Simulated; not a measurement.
**InSb: a closer look at a trial structure**

The task, for InSb: compute bands, density of states and charges, tighten the relaxation, compute its phonons and repeat the electronic structure at other levels of theory.

Method: DFT PBE, scalar-relativistic, plane waves, PAW, unless a step names another level.

### Step 1. Starting point

It takes space group P6_3mc (No. 186, hexagonal). The conventional cell has a = 4.680 Å, b = 4.680 Å, c = 7.701 Å, α = 90.00°, β = 90.00°, γ = 120.00°. Around In (site symmetry 3m) lie 4 Sb at 2.87 to 2.88 Å. Around Sb (site symmetry 3m) lie 4 In at 2.87 to 2.88 Å.

Structure file:

```xyz
4
Lattice="2.3398 -4.0529 0.0000 2.3398 4.0529 0.0000 0.0000 0.0000 7.7007" Properties=species:S:1:pos:R:3 pbc="T T T"
In    2.3398   -1.3513    3.9437
In    2.3398    1.3513    0.0933
Sb    2.3398   -1.3506    1.0618
Sb    2.3398    1.3506    4.9122
```

At a tolerance of 0.05 Å it has space group P6_3mc (No. 186); it has 36.51 Å³/atom, an uncorrected energy of -0.12 eV/atom over the elements.

### Step 2. Static run: bands, density of states and charges

The input, input.yaml:

```yaml
crystal:
  lattice:
    - [2.3398003074, -4.0528906785, 0.0]
    - [2.3398003074, 4.0528906785, 0.0]
    - [0.0, 0.0, 7.7007279679]
  atoms:
    - { symbol: In, position: [0.6667101969, 0.3332898031, 0.512117567] }
    - { symbol: In, position: [0.3332898031, 0.6667101969, 0.012117567] }
    - { symbol: Sb, position: [0.66661996, 0.33338004, 0.137882403] }
    - { symbol: Sb, position: [0.33338004, 0.66661996, 0.637882403] }
basis:
  ecutwfc: 420
kpoints:
  mp_grid: { grid: [12, 12, 6] }
  band_path:
    path:
      - [[0.0, 0.0, 0.0], [-0.5, 0.5, 0.0], [-0.66667644, 0.33332356, 0.0]]
      - [[-0.33332356, -0.33332356, 0.0], [0.0, 0.0, 0.0], [0.0, 0.0, -0.5], [-0.33332356, -0.33332356, -0.5]]
      - [[-0.66667644, 0.33332356, -0.5], [-0.5, 0.5, -0.5], [-0.5, 0.5, 0.0]]
      - [[0.0, 0.0, 0.0], [-0.5, 0.0, 0.0], [-0.5, 0.0, -0.5], [0.0, 0.0, -0.5], [-0.5, 0.5, -0.5]]
    npoints: 14
hamiltonian:
  xc: pbe
scf:
  occupations: { method: gaussian, width: 0.1 }
  n_extra_bands: 10
output:
  forces: true
  stress: true
  eigenvalues: true
  populations: true
  dos: { projected: true, de: 0.02, nscf_kmesh: { grid: [15, 15, 8] } }
  bader: true
  write_density: true
  write_potential: true
  elf: true
  volumetric_format: npy
```

Launch:

```sh
$ dft run input.yaml --threads 1 --pin off --max-ram 2560MiB --backend cpu --events-out ev --progress --plain --runs-dir out
```

What it wrote:

```text
Warning: RAYON_NUM_THREADS=1 ignored (pool sized by the plan → 1); use --threads N
scf.n_extra_bands = 10 over 28 filled bands (N_el = 56.0): the run solves 38 bands
Engine: dft, x86_64-unknown-linux-gnu
Pseudopotentials: kind: paw
Pseudopotential: In, paw, valence charge 13, recommended cutoff 420 eV (normal), In.paw
Pseudopotential: Sb, paw, valence charge 15, recommended cutoff 420 eV (normal), Sb.paw
Functional definition: PBE
  parameter kappa = 0.804
  parameter beta = 0.06672455060314922
  exchange = pbe_x(kappa = kappa, mu = beta*pi^2/3)
  correlation = pbe_c(beta = beta)
Crystal: 4 atoms, lattice volume = 146.051 Å³
Basis set: ecut = 420 eV, 2839 PW (Γ), exchange–correlation on 64×64×108 points (8 copies of the dense FFT grid, shifted against one another)
Bands: 38, of which v1, the nominal top of the filled ones, is band 28 counted from 1 (27 counted from 0)
Symmetry: 4 space group operations
Space group: Cmc21 (ITA 36), of the structure as read, at distance tolerance 5.3e-5 Å
k-points: 172 of 864 (time reversal used)
Non-local potential: In, projectors of the file, l = 0: 2, l = 1: 2, l = 2: 2, l = 3: 2
Non-local potential: Sb, projectors of the file, l = 0: 2, l = 1: 2, l = 2: 2, l = 3: 2
PAW form: soft (Blöchl's): semilocal exchange-correlation on the pseudo side does not see the compensation charge
PAW one-centre angular grid: In, 590 points (default); XC on 64 Gauss nodes
PAW one-centre angular grid: Sb, 590 points (default); XC on 64 Gauss nodes
Initial density: superposition of atomic densities (neutral atoms: chi_scale 0, normalization atom), corrected by the library's trained network
Initial wavefunctions: pseudopotential atomic-orbital guess
Functional: x = pbe(κ = 0.804, μ = 0.2195149727645171), c = pbe(β = 0.06672455060314922)
SCF iter   1: F=—  HF=-24165.138737 eV  |F-HF|=—  |Δ(HF+E_count)|=         —  Δρ=1.52e-3  dr2=7.63e-3  ethr=1.77e-3  ⟨swp⟩=9.1  Hψ=32583  notcnv=0  defer=108
preconditioner: auto → Resta (q_TF=auto, 2.325 Å⁻¹)  ε∞=2.6  [insulator: Δε(μ)=0.206 eV  Ē_g=14.456 eV  σ=0.100 eV  W_gap=0.71  n_scr=34 (ndim 8)  ℏωp=18.4 eV  f_vac=0.124  D(μ)=0.06/eV (n_scr^D=0)  ε∞_Penn≈2.6]
SCF iter   2: F=—  HF=-24165.133309 eV  |F-HF|=—  |Δ(HF+E_count)|=   5.43e-3  Δρ=8.97e-4  dr2=1.84e-3  ethr=1.36e-5  ⟨swp⟩=2.1  Hψ=10954  notcnv=0  defer=112
SCF iter   3: F=—  HF=-24165.133195 eV  |F-HF|=—  |Δ(HF+E_count)|=   1.15e-4  Δρ=2.76e-4  dr2=1.73e-4  ethr=3.29e-6  ⟨swp⟩=2.0  Hψ=9037  notcnv=0  defer=112
SCF iter   4: F=—  HF=-24165.133292 eV  |F-HF|=—  |Δ(HF+E_count)|=   9.70e-5  Δρ=1.47e-4  dr2=3.70e-5  ethr=3.09e-7  ⟨swp⟩=2.0  Hψ=7301  notcnv=0  defer=112
SCF iter   5: F=—  HF=-24165.133336 eV  |F-HF|=—  |Δ(HF+E_count)|=   4.43e-5  Δρ=4.88e-5  dr2=2.60e-6  ethr=6.60e-8  ⟨swp⟩=2.0  Hψ=9039  notcnv=0  defer=112
SCF iter   6: F=-24165.133336 eV  HF=-24165.133336 eV  |F-HF|=4.79e-8  |Δ(HF+E_count)|=   3.73e-7  Δρ=9.41e-6  dr2=9.51e-8  ethr=1.79e-10  ⟨swp⟩=13.7  Hψ=52033  notcnv=0
SCF 1 converged in 6 iterations: F = -24165.133336 eV  dr2 = 9.51e-8
NSCF: frozen V_eff on 158 k-points
NSCF: frozen V_eff on 320 k-points
SCF converged after 6 iterations
Free energy (F): -24165.133336 eV
Harris-Foulkes:  -24165.133336 eV  (|F-HF|=4.79e-8)
Internal energy: -24165.133062 eV  (E = F + TS)
E sigma→0 (E₀):  -24165.133199 eV
Entropy (-TS):   -0.000274 eV (-0.069 meV/atom)
Fermi energy:    6.607729 eV
--- Per-component energies (eV) ---
  E_band       = -562.244860
  E_kinetic    = 898.273523
  E_local      = -6591.635739  (includes V_loc(G=0)·N_el)
  E_nonlocal   = 1459.464230
  E_hartree    = 2829.996802
  E_xc         = -705.998132
  E_vxc        = -389.117672  (∫ρ·V_xc dr)
  E_paw        = -17462.378388  (= ΣΔE_a)
  E_vpaw       = -1599.239745  (= ΣTr[D̂ρ^β])
  E_aug_tail   = 0.000048  (compensation charges beyond the density's cutoff)
  E_ewald      = -4592.855409
  E_smearing   = -0.000274  (= −TS)
  E_closure    = -0.000000  (closes the sum)
  Σ components = -24165.133336   (vs F -24165.133336, Δ=0.00e0)
--- Forces (eV/Å), atoms counted from 1 ---
  atom   1  In     0.00000000     0.00017197     0.00010749
  atom   2  In     0.00000000    -0.00017197     0.00010749
  atom   3  Sb     0.00000000    -0.00007620    -0.00008242
  atom   4  Sb     0.00000000     0.00007620    -0.00008242
  max |Σ_I F_I| component: 5.01e-5 eV/Å
--- Stress (GPa, compression-positive) ---
       -0.005546       0.000000       0.000000
        0.000000      -0.007214       0.000000
        0.000000       0.000000      -0.006920
  P = ⅓ Tr σ = -0.0066 GPa (-0.066 kbar)
--- Band table (eV; the first three rows and the last of 172) ---
  k-point 0: bands = ["-21.9582", "-21.9582", "-21.9564", "-21.9564", "-21.9563", "-21.9563", "-21.9450", "-21.9450", "-21.9441", "-21.9441", "-7.9939", "-7.9590", "-7.9580", "-7.9580", "-7.9474", "-7.9474", "-7.8971", "-7.8971", "-7.8904", "-7.8903", "-3.7853", "-2.5989", "1.2123", "5.5960", "5.5963", "5.9665", "6.4570", "6.5663", "6.5663", "6.7919", "9.3841", "9.3849", "9.6498", "10.8476", "10.8477", "12.0905", "13.1609", "13.1615"]
  k-point 1: bands = ["-21.9582", "-21.9582", "-21.9564", "-21.9564", "-21.9563", "-21.9563", "-21.9450", "-21.9450", "-21.9442", "-21.9442", "-7.9916", "-7.9613", "-7.9574", "-7.9574", "-7.9483", "-7.9482", "-7.8966", "-7.8966", "-7.8907", "-7.8907", "-3.7288", "-2.7191", "1.4524", "5.0902", "5.6470", "5.6473", "6.4794", "6.4795", "6.8567", "7.1530", "9.4754", "9.4761", "9.6157", "10.7174", "10.7175", "12.2959", "13.2128", "13.3373"]
  k-point 2: bands = ["-21.9582", "-21.9582", "-21.9564", "-21.9564", "-21.9563", "-21.9563", "-21.9448", "-21.9448", "-21.9444", "-21.9443", "-7.9851", "-7.9677", "-7.9557", "-7.9557", "-7.9504", "-7.9504", "-7.8951", "-7.8951", "-7.8918", "-7.8918", "-3.5639", "-2.9988", "2.0876", "4.0012", "5.7934", "5.7937", "6.2657", "6.2659", "7.0431", "7.4875", "9.7161", "9.7166", "9.9982", "10.4074", "10.4075", "12.1503", "12.6742", "13.6484"]
  k-point 171: bands = ["-21.9580", "-21.9580", "-21.9564", "-21.9564", "-21.9557", "-21.9557", "-21.9447", "-21.9447", "-21.9438", "-21.9438", "-8.0082", "-8.0082", "-7.9368", "-7.9368", "-7.9356", "-7.9356", "-7.8993", "-7.8993", "-7.8903", "-7.8903", "-2.3482", "-2.3482", "1.0944", "1.0944", "4.8614", "4.8614", "4.9685", "4.9685", "7.5041", "7.5041", "9.0836", "9.0836", "11.9724", "11.9724", "12.8515", "12.8515", "14.9022", "14.9022"]
--- Löwdin populations: 4 sites ---
  site symbol       q [e]
     0     In     13.0209
     1     In     13.0209
     2     Sb     14.9404
     3     Sb     14.9404
  spilling = 0.001381 (of n_electrons = 56.000000)
--- Bader charges: 4 sites ---
  site symbol  charge [e]  shift [e]
     0     In      0.4661     0.0001
     1     In      0.4661     0.0001
     2     Sb     -0.4661     0.0001
     3     Sb     -0.4661     0.0001
  estimated error of the sums over rays = 3.3e-4 e
```

Run time: 2.8 min. Hardware: 1 thread of Intel Xeon 6975P-C (Granite Rapids), shared host; peak memory 1.3 GiB.

Per atom:

```
atom  Löwdin electrons  Bader charge (e)  Bader volume (Å³)
 In1             13.02             +0.47               29.5
 In2             13.02             +0.47               29.5
 Sb3             14.94             -0.47               43.2
 Sb4             14.94             -0.47               43.2
```

bands.tsv at the labelled points (eV, zero at the Fermi level; the bands nearest the Fermi level):

```
point  band 25  band 26  band 27  band 28  band 29  band 30  band 31  band 32
    Γ    -1.01    -0.64    -0.15    -0.04    -0.04     0.18     2.78     2.78
    Y    -3.09    -2.11    -1.79    -0.99     1.12     1.47     3.20     3.72
   C0    -3.34    -2.31    -2.31    -2.11     2.14     3.26     3.26     4.66
   Σ0    -3.34    -2.31    -2.31    -2.11     2.14     3.26     3.26     4.66
    Γ    -1.01    -0.64    -0.15    -0.04    -0.04     0.18     2.78     2.78
    Z    -0.59    -0.59    -0.59    -0.59     0.70     0.70     3.44     3.44
   A0    -2.83    -2.83    -1.40    -1.40     1.45     1.45     3.97     3.97
   E0    -2.83    -2.83    -1.40    -1.40     1.45     1.45     3.97     3.97
    T    -1.75    -1.75    -1.64    -1.64     0.90     0.90     2.48     2.48
    Y    -3.09    -2.11    -1.79    -0.99     1.12     1.47     3.20     3.72
    Γ    -1.01    -0.64    -0.15    -0.04    -0.04     0.18     2.78     2.78
    S    -3.09    -2.11    -1.79    -1.00     1.11     1.46     3.20     3.72
    R    -1.75    -1.75    -1.64    -1.64     0.90     0.90     2.48     2.48
    Z    -0.59    -0.59    -0.59    -0.59     0.70     0.70     3.44     3.44
    T    -1.75    -1.75    -1.64    -1.64     0.90     0.90     2.48     2.48
```

States per cell in windows of 1 eV, from dos.tsv and pdos.tsv (zero at the Fermi level):

| from | to | total | In 5s | In 5p | Sb 5s | Sb 5p |
| --- | --- | --- | --- | --- | --- | --- |
| -8 | -7 | 0.00 | 0.00 | 0.00 | 0.00 | 0.00 |
| -7 | -6 | 0.00 | 0.00 | 0.00 | 0.00 | 0.00 |
| -6 | -5 | 2.26 | 1.14 | 0.11 | 0.09 | 0.89 |
| -5 | -4 | 1.13 | 0.47 | 0.08 | 0.13 | 0.44 |
| -4 | -3 | 0.79 | 0.16 | 0.19 | 0.07 | 0.36 |
| -3 | -2 | 2.70 | 0.11 | 0.97 | 0.05 | 1.55 |
| -2 | -1 | 4.12 | 0.06 | 1.27 | 0.03 | 2.72 |
| -1 | 0 | 1.01 | 0.00 | 0.23 | 0.00 | 0.76 |
| 0 | 1 | 0.33 | 0.09 | 0.09 | 0.05 | 0.10 |
| 1 | 2 | 2.96 | 0.75 | 0.77 | 0.33 | 0.97 |
| 2 | 3 | 1.95 | 0.24 | 0.85 | 0.11 | 0.56 |
| 3 | 4 | 3.66 | 0.17 | 1.98 | 0.16 | 0.88 |
| 4 | 5 | 3.03 | 0.10 | 1.54 | 0.13 | 0.71 |
| 5 | 6 | 2.82 | 0.07 | 1.03 | 0.06 | 0.60 |

Below -8 eV lie 44 or so more states.

Density in a lattice plane of the grid's cell (edges 4.68 and 7.70 Å, at 0.333 of the third edge), which holds In and Sb.

Ten even steps from ' ' (0.02 e/Å³) to '@' (18.84 e/Å³):
```
                            
                            
                            
                            
                            
                            
                            
                  ....      
                ::==--..    
                --++++..    
                ..::::      
                            
                            
                            
                            
                ..--::      
                --@@%%::    
                ::**++..    
                  ..        
                            
```
Columns run along the first of these edges and rows up along the second, over one cell in 14 and 20 even steps from the bottom left corner. Atoms in the plane (fractional): In at (0.67, 0.51), Sb at (0.67, 0.14).

ELF in the same plane.

Ten even steps from '0' (0.00) to '9' (0.64):
```
43333457777765
23332222333222
12332100000001
24553210000001
56766421111123
77887653333345
88888864343347
89889853333436
78888634100234
56666534000144
43333434211343
21111333333333
10000246666664
20001379999986
51002687655688
73124875201468
85336974000158
85446975100259
75345896433579
54334698766798
```
Columns run along the first of these edges and rows up along the second, over one cell in 14 and 20 even steps from the bottom left corner. Atoms in the plane (fractional): In at (0.67, 0.51), Sb at (0.67, 0.14).

Both are smooth fields of the valence electrons: close to the nuclei they are not physical.

Outside the cores ELF peaks at 0.67 on the Sb–In line, 1.3 Å from Sb.

### Step 3. A stricter relaxation, on the response runs' mesh and smearing

The input, input.yaml:

```yaml
crystal:
  lattice:
    - [2.3398003074, -4.0528906785, 0.0]
    - [2.3398003074, 4.0528906785, 0.0]
    - [0.0, 0.0, 7.7007279679]
  atoms:
    - { symbol: In, position: [0.6667101969, 0.3332898031, 0.512117567] }
    - { symbol: In, position: [0.3332898031, 0.6667101969, 0.012117567] }
    - { symbol: Sb, position: [0.66661996, 0.33338004, 0.137882403] }
    - { symbol: Sb, position: [0.33338004, 0.66661996, 0.637882403] }
basis:
  ecutwfc: 420
kpoints:
  mp_grid: { grid: [12, 12, 6] }
hamiltonian:
  xc: pbe
scf:
  occupations: { method: fermi_dirac, width: 0.15 }
output:
  forces: true
  stress: true
  eigenvalues: true
relax:
  adjacent_minimum: "off"
  f_tol: 0.001
  max_steps: 60
  cell: { stress_tol: 0.01 }
```

Launch:

```sh
$ dft run input.yaml --threads 1 --pin off --max-ram 2560MiB --backend cpu --events-out ev --progress --plain --runs-dir out
```

What it wrote, shortened:

```text
Warning: RAYON_NUM_THREADS=1 ignored (pool sized by the plan → 1); use --threads N
band count auto-derived: 35 (N_el = 56.0; filled up to band 28; 34 by the electrons, moments and atoms)
[...]
[... 4 set-up lines as earlier in the session ...]
[...]
Crystal: 4 atoms, lattice volume = 146.051 Å³
Basis set: ecut = 420 eV, 2839 PW (Γ), exchange–correlation on 64×64×108 points (8 copies of the dense FFT grid, shifted against one another)
Bands: 35, of which v1, the nominal top of the filled ones, is band 28 counted from 1 (27 counted from 0)
[... 2 set-up lines as earlier in the session ...]
k-points: 172 of 864 (time reversal used)
[...]
--- Stress (GPa, compression-positive) ---
       -0.000289       0.000000      -0.000000
        0.000000      -0.000706      -0.000000
       -0.000000      -0.000000      -0.000094
  P = ⅓ Tr σ = -0.0004 GPa (-0.004 kbar)
--- Band table (eV; the first three rows and the last of 172) ---
[...]
--- Relaxed structure (3 steps of the walk, 3 accepted, 1 SCFs on fresh bases) ---
  F+E_penalty+E_count = -24165.13743920 eV   max|allowed force component| = 9.872e-5 eV/Å   (the final SCF, on the basis selected at the relaxed cell)
  cell:  # Å, volume = 146.1239 Å³
    - [2.3409009387631152, -4.054621906697548, 0.0]
    - [2.3409009387631152, 4.054621906697548, 0.0]
    - [0.0, 0.0, 7.697645476671509]
  atoms:
    - { symbol: In, position: [0.666679491160319, 0.333320508839681, 0.5122123241171883] }
    - { symbol: In, position: [0.333320508839681, 0.666679491160319, 0.01221232411718829] }
    - { symbol: Sb, position: [0.6666531512349364, 0.3333468487650636, 0.1377876458828117] }
    - { symbol: Sb, position: [0.3333468487650636, 0.6666531512349364, 0.6377876458828119] }
```

It took 2.9 min on 1 thread of Intel Xeon 6975P-C (Granite Rapids), shared host; peak memory 0.93 GiB.

The steps of the relaxation:

| step | E - E(step 1) (eV/cell) | largest force component (eV/Å) | pressure (GPa) | volume (Å³) |
| --- | --- | --- | --- | --- |
| 1 | 0.0000 | 0.0024 | 0.02 | 146.05 |
| 2 | 0.0000 | 0.0035 | -0.01 | 146.15 |
| 3 | 0.0000 | 0.0001 | 0.00 | 146.12 |
| 4 | 0.0000 | 0.0001 | 0.00 | 146.12 |

Step 1 is the start. Step 4 repeats the geometry before it on a plane-wave basis chosen anew for that cell, so its energy need not be comparable with the rows above.

|  | before | after | change |
| --- | --- | --- | --- |
| a (Å) | 4.680 | 4.682 | 0.0 % |
| b (Å) | 4.680 | 4.682 | 0.0 % |
| c (Å) | 7.701 | 7.698 | 0.0 % |
| volume (Å³/atom) | 36.51 | 36.53 | 0.0 % |
| shortest distance (Å) | 2.870 | 2.871 | 0.0 % |
| space group (0.01 Å) | P6_3mc | P6_3mc | same |

### Step 4. Force constants and dispersion

The input, input.yaml:

```yaml
crystal:
  lattice:
    - [2.3409009388, -4.0546219067, 0.0]
    - [2.3409009388, 4.0546219067, 0.0]
    - [0.0, 0.0, 7.6976454767]
  atoms:
    - { symbol: In, position: [0.6666794912, 0.3333205088, 0.5122123241] }
    - { symbol: In, position: [0.3333205088, 0.6666794912, 0.0122123241] }
    - { symbol: Sb, position: [0.6666531512, 0.3333468488, 0.1377876459] }
    - { symbol: Sb, position: [0.3333468488, 0.6666531512, 0.6377876459] }
basis:
  ecutwfc: 420
kpoints:
  mp_grid: { grid: [12, 12, 6] }
hamiltonian:
  xc: pbe
scf:
  occupations: { method: fermi_dirac, width: 0.15 }
output:
  eigenvalues: true
phonons:
  method: dfpt
  eigenvectors: true
  qmesh: [2, 2, 1]
  temperatures: { t_max: 1000, t_step: 100 }
  qpath:
    path:
      - [[0.0, 0.0, 0.0], [-3.86e-06, 0.50000096, 0.0], [-0.33333912, 0.66667052, 0.0], [0.0, 0.0, 0.0], [0.0, 0.0, 0.5], [-3.86e-06, 0.50000096, 0.5], [-0.33333912, 0.66667052, 0.5], [0.0, 0.0, 0.5]]
      - [[-3.86e-06, 0.50000096, 0.5], [-3.86e-06, 0.50000096, 0.0]]
      - [[-0.33333912, 0.66667052, 0.5], [-0.33333912, 0.66667052, 0.0]]
    npoints: 8
```

Launch:

```sh
$ dft run input.yaml --threads 1 --pin off --max-ram 2560MiB --backend cpu --events-out ev --progress --plain --runs-dir out
```

What it wrote:

```text
Warning: RAYON_NUM_THREADS=1 ignored (pool sized by the plan → 1); use --threads N
band count auto-derived: 35 (N_el = 56.0; filled up to band 28; 34 by the electrons, moments and atoms)
[... 9 set-up lines as earlier in the session ...]
Crystal: 4 atoms, lattice volume = 146.124 Å³
Basis set: ecut = 420 eV, 2839 PW (Γ), exchange–correlation on 64×64×108 points (8 copies of the dense FFT grid, shifted against one another)
Bands: 35, of which v1, the nominal top of the filled ones, is band 28 counted from 1 (27 counted from 0)
[... 1 set-up line as earlier in the session ...]
k-points: 172 of 864 (time reversal used)
[... 8 set-up lines as earlier in the session ...]
SCF iter   1: F=—  HF=-24165.143072 eV  |F-HF|=—  |Δ(HF+E_count)|=         —  Δρ=1.53e-3  dr2=8.06e-3  ethr=1.77e-3  ⟨swp⟩=6.8  Hψ=25543  notcnv=0
preconditioner: auto → Kerker (q_TF=auto, 2.325 Å⁻¹)  [metal: Δε(μ)=0.065 eV  Ē_g=13.469 eV  σ=0.150 eV  W_gap=0.11  n_scr=34 (ndim 8)  ℏωp=18.4 eV  f_vac=0.124  D(μ)=0.15/eV (n_scr^D=0)]
SCF iter   2: F=—  HF=-24165.137895 eV  |F-HF|=—  |Δ(HF+E_count)|=   5.18e-3  Δρ=1.10e-3  dr2=3.88e-3  ethr=1.44e-5  ⟨swp⟩=2.1  Hψ=9407  notcnv=0
SCF iter   3: F=—  HF=-24165.137408 eV  |F-HF|=—  |Δ(HF+E_count)|=   4.87e-4  Δρ=6.00e-4  dr2=5.30e-4  ethr=6.93e-6  ⟨swp⟩=3.0  Hψ=11333  notcnv=0
SCF iter   4: F=—  HF=-24165.137383 eV  |F-HF|=—  |Δ(HF+E_count)|=   2.52e-5  Δρ=3.47e-4  dr2=1.51e-4  ethr=9.46e-7  ⟨swp⟩=3.0  Hψ=9268  notcnv=0
SCF iter   5: F=—  HF=-24165.137428 eV  |F-HF|=—  |Δ(HF+E_count)|=   4.47e-5  Δρ=1.41e-4  dr2=3.37e-5  ethr=2.70e-7  ⟨swp⟩=2.1  Hψ=9624  notcnv=0
SCF iter   6: F=—  HF=-24165.137438 eV  |F-HF|=—  |Δ(HF+E_count)|=   1.09e-5  Δρ=9.20e-5  dr2=9.37e-6  ethr=6.02e-8  ⟨swp⟩=2.0  Hψ=7350  notcnv=0
SCF iter   7: F=—  HF=-24165.137438 eV  |F-HF|=—  |Δ(HF+E_count)|=   2.16e-7  Δρ=1.50e-5  dr2=3.47e-7  ethr=1.67e-8  ⟨swp⟩=2.0  Hψ=9140  notcnv=0
SCF iter   8: F=—  HF=-24165.137439 eV  |F-HF|=—  |Δ(HF+E_count)|=   8.04e-7  Δρ=4.25e-6  dr2=4.67e-8  ethr=6.19e-10  ⟨swp⟩=2.0  Hψ=9275  notcnv=0
SCF iter   9: F=—  HF=-24165.137439 eV  |F-HF|=—  |Δ(HF+E_count)|=   1.46e-7  Δρ=4.87e-6  dr2=2.28e-8  ethr=8.34e-11  ⟨swp⟩=2.0  Hψ=11060  notcnv=0
SCF iter  10: F=—  HF=-24165.137439 eV  |F-HF|=—  |Δ(HF+E_count)|=   6.32e-9  Δρ=1.10e-6  dr2=1.32e-9  ethr=4.08e-11  ⟨swp⟩=2.5  Hψ=11300  notcnv=0
SCF iter  11: F=—  HF=-24165.137439 eV  |F-HF|=—  |Δ(HF+E_count)|=  1.06e-10  Δρ=1.37e-7  dr2=5.32e-11  ethr=2.35e-12  ⟨swp⟩=2.5  Hψ=11094  notcnv=0
SCF iter  12: F=-24165.137439 eV  HF=-24165.137439 eV  |F-HF|=1.09e-11  |Δ(HF+E_count)|=  2.91e-11  Δρ=5.85e-8  dr2=9.53e-12  ethr=1.00e-12  ⟨swp⟩=6.1  Hψ=25918  notcnv=0
SCF 1 converged in 12 iterations: F = -24165.137439 eV  dr2 = 9.53e-12
NSCF: frozen V_eff on 172 k-points
WARN: eigensolver did not converge in 11 slots of this pass, the one above among them; of largest residual over every band (k=25): 1 band(s) unlocked (lowest unlocked band 34, counted from 0; max residual 1.80e-4 eV among the unlocked bands, 1.80e-4 eV over every band); of lowest unlocked band (k=21): band 34
NSCF: frozen V_eff on 242 k-points
DFPT response loops at q = (0, 0, 0) (fractional): preconditioner auto → Kerker (q_TF=auto, 2.325 Å⁻¹) (partly filled bands, converged f_vac=0.115); β = 1.00, the filter's whole step (`scf.mixing.beta` (0.50) is not read by the response loops under this deck's `scf.mixing.preconditioner`; to damp them name `kerker` or `kerker_dos`, under which they read `scf.mixing.beta`, and type it under 1.00, their step now; both keys bind the ground state too); Broyden in place of MSR1
the response loops of the zone centre start from zero, take more passes and end by a threshold: the memory limit or budget leaves too little room for the subspace of the ground state's own states beside the solves, or none could be made (phonons.method)
NSCF: frozen V_eff on 872 k-points
NSCF: frozen V_eff on 872 k-points
phonons.qmesh, q = [0.0000, -0.5000, 0.0000]: its response loops start from zero, take more passes and end by a threshold: the memory limit or budget leaves too little room for the subspace of the ground state's own states beside the solves, or none could be made (phonons.method)
NSCF: frozen V_eff on 872 k-points
```

It took 23 min on 1 thread of Intel Xeon 6975P-C (Granite Rapids), shared host.

It was stopped at the time limit.

(Continued in part 2 of 2.)
